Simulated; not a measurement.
# Ionising cerium step by step, Ce to Ce¹⁹⁺

Wanted: the ionisation ladder of cerium and its errors against NIST. Each value is a difference of total energies (Δ-SCF).

Method: non-relativistic Kohn-Sham, TPSS, spin-polarised, spherical densities, point nucleus; open shells are filled with parallel spins first. Code: a radial shooting solver on a logarithmic mesh, Libxc functionals.

### Step 1. What is computed

```
element             : cerium (Z = 58)
charges             : 0 to 19
first configuration : [Xe] 4f1 5d1 6s2
last configuration  : [Kr] 4d3
```

The outer shells:

Ce
```
[Xe] core
4f [↑ ][  ][  ][  ][  ][  ][  ]
5d [↑ ][  ][  ][  ][  ]
6s [↑↓]
```

Ce¹⁹⁺
```
[Kr] core
4d [↑ ][↑ ][↑ ][  ][  ]
```

### Step 2. Ce, [Xe] 4f1 5d1 6s2

Settings of this run:

```text
Z 58
configuration [Xe] 4f1 5d1 6s2
relativity non-relativistic
functional tpss,tpss
spin polarised
nucleus point
```

### Step 3. Ce⁺, [Xe] 4f1 5d2

Settings of this run:

```text
Z 58
configuration [Xe] 4f1 5d2
relativity non-relativistic
functional tpss,tpss
spin polarised
nucleus point
```

### Step 4. Ce²⁺, [Xe] 4f2

Settings of this run:

```text
Z 58
configuration [Xe] 4f2 6s0 5d0
relativity non-relativistic
functional tpss,tpss
spin polarised
nucleus point
```

### Step 5. Ce³⁺, [Xe] 4f1

Settings of this run:

```text
Z 58
configuration [Xe] 4f1
relativity non-relativistic
functional tpss,tpss
spin polarised
nucleus point
```

### Step 6. Ce⁴⁺, [Xe]

Settings of this run:

```text
Z 58
configuration [Xe] 6s0 4f0
relativity non-relativistic
functional tpss,tpss
spin polarised
nucleus point
```

### Step 7. Ce⁵⁺, [Kr] 4d10 5s2 5p5

Settings of this run:

```text
Z 58
configuration [Kr] 4d10 5s2 5p5
relativity non-relativistic
functional tpss,tpss
spin polarised
nucleus point
```

### Step 8. Ce⁶⁺, [Kr] 4d10 5s2 5p4

Settings of this run:

```text
Z 58
configuration [Kr] 4d10 5s2 5p4 6s0 4f0
relativity non-relativistic
functional tpss,tpss
spin polarised
nucleus point
```

### Step 9. Ce⁷⁺, [Kr] 4d10 5s2 5p3

Settings of this run:

```text
Z 58
configuration [Kr] 4d10 5s2 5p3
relativity non-relativistic
functional tpss,tpss
spin polarised
nucleus point
```

### Step 10. Ce⁸⁺, [Kr] 4d10 5s2 5p2

Settings of this run:

```text
Z 58
configuration [Kr] 4d10 5s2 5p2 6s0 4f0
relativity non-relativistic
functional tpss,tpss
spin polarised
nucleus point
```

### Step 11. Ce⁹⁺, [Kr] 4d10 5s2 5p1

Settings of this run:

```text
Z 58
configuration [Kr] 4d10 5s2 5p1
relativity non-relativistic
functional tpss,tpss
spin polarised
nucleus point
```

### Step 12. Ce¹⁰⁺, [Kr] 4d10 5s2

Settings of this run:

```text
Z 58
configuration [Kr] 4d10 5s2 5p0 6s0
relativity non-relativistic
functional tpss,tpss
spin polarised
nucleus point
```

### Step 13. Ce¹¹⁺, [Kr] 4d10 5s1

Settings of this run:

```text
Z 58
configuration [Kr] 4d10 5s1 5p0 6s0
relativity non-relativistic
functional tpss,tpss
spin polarised
nucleus point
```

### Step 14. Ce¹²⁺, [Kr] 4d10

Settings of this run:

```text
Z 58
configuration [Kr] 4d10 5s0 5p0
relativity non-relativistic
functional tpss,tpss
spin polarised
nucleus point
```

### Step 15. Ce¹³⁺, [Kr] 4d9

Settings of this run:

```text
Z 58
configuration [Kr] 4d9
relativity non-relativistic
functional tpss,tpss
spin polarised
nucleus point
```

### Step 16. Ce¹⁴⁺, [Kr] 4d8

Settings of this run:

```text
Z 58
configuration [Kr] 4d8
relativity non-relativistic
functional tpss,tpss
spin polarised
nucleus point
```

### Step 17. Ce¹⁵⁺, [Kr] 4d7

Settings of this run:

```text
Z 58
configuration [Kr] 4d7
relativity non-relativistic
functional tpss,tpss
spin polarised
nucleus point
```

### Step 18. Ce¹⁶⁺, [Kr] 4d6

Settings of this run:

```text
Z 58
configuration [Kr] 4d6 5s0 5p0
relativity non-relativistic
functional tpss,tpss
spin polarised
nucleus point
```

### Step 19. Ce¹⁷⁺, [Kr] 4d5

Settings of this run:

```text
Z 58
configuration [Kr] 4d5
relativity non-relativistic
functional tpss,tpss
spin polarised
nucleus point
```

### Step 20. Ce¹⁸⁺, [Kr] 4d4

Settings of this run:

```text
Z 58
configuration [Kr] 4d4
relativity non-relativistic
functional tpss,tpss
spin polarised
nucleus point
```

### Step 21. Ce¹⁹⁺, [Kr] 4d3

Settings of this run:

```text
Z 58
configuration [Kr] 4d3
relativity non-relativistic
functional tpss,tpss
spin polarised
nucleus point
```

Q: Predict the outcome of this session. Wanted: for each run, species; configuration; Δ-SCF; −ε(HOMO); NIST; error.

The runs gave:

```tsv
species	configuration	Δ-SCF (eV)	−ε(HOMO) (eV)	NIST (eV)	error (%)
Ce	[Xe] 4f1 5d1 6s2	4.272	3.324	5.539 (exp.)	-22.9
Ce⁺	[Xe] 4f1 5d2	7.729	7.796	10.96 (semi-emp.)	-29.5
Ce²⁺	[Xe] 4f2	23.679	15.723	20.197 (semi-emp.)	+17.2
Ce³⁺	[Xe] 4f1	41.310	32.095	36.91 (semi-emp.)	+11.9
Ce⁴⁺	[Xe]	65.996	59.782	65.6 (semi-emp.)	+0.7
Ce⁵⁺	[Kr] 4d10 5s2 5p5	78.605	72.262	78 (semi-emp.)	+1.3
Ce⁶⁺	[Kr] 4d10 5s2 5p4	91.301	84.967	91 (theory)	+0.3
Ce⁷⁺	[Kr] 4d10 5s2 5p3	108.81	101.89	106 (theory)	+2.7
Ce⁸⁺	[Kr] 4d10 5s2 5p2	122.74	115.76	125 (theory)	-1.8
Ce⁹⁺	[Kr] 4d10 5s2 5p1	136.63	129.72	140 (theory)	-2.4
Ce¹⁰⁺	[Kr] 4d10 5s2	168.97	161.61	172 (theory)	-1.8
Ce¹¹⁺	[Kr] 4d10 5s1	186.04	178.51	192.2 (semi-emp.)	-3.2
Ce¹²⁺	[Kr] 4d10	315.44	300.77	312 (theory)	+1.1
Ce¹³⁺	[Kr] 4d9	345.17	330.20	340 (theory)	+1.5
Ce¹⁴⁺	[Kr] 4d8	375.47	360.23	371 (theory)	+1.2
Ce¹⁵⁺	[Kr] 4d7	406.30	390.80	403 (theory)	+0.8
Ce¹⁶⁺	[Kr] 4d6	437.58	421.87	435 (theory)	+0.6
Ce¹⁷⁺	[Kr] 4d5	478.76	462.29	472 (theory)	+1.4
Ce¹⁸⁺	[Kr] 4d4	512.06	495.33	509 (theory)	+0.6
```

In words: Reference values: NIST Atomic Spectra Database (exp. measured, semi-emp. semi-empirical, theory a theoretical value adopted there). Per unit of the charge left behind, the cost jumps most at Ce²⁺ ([Xe] 4f2): from 7.729 to 23.679 eV. There the highest level belongs to another shell. Against the measured or semi-empirical entries the Δ-SCF values err by -3.5 % on average (signed), at worst -29.5 % (Ce⁺). Minus the highest eigenvalue gives 66 to 101 % of the Δ-SCF value along the ladder. Relativity is left out here, which matters for elements this heavy. Open shells are spherical and high-spin; term and fine-structure splittings are not resolved.

**Sources of the measured values.**

NIST Atomic Spectra Database reports: ionisation energy of Ce 5.5386 eV.

Run times: 20 timed runs behind this took 0.14 to 0.22 s of wall time each (median 0.16 s), on one thread (processor not recorded).
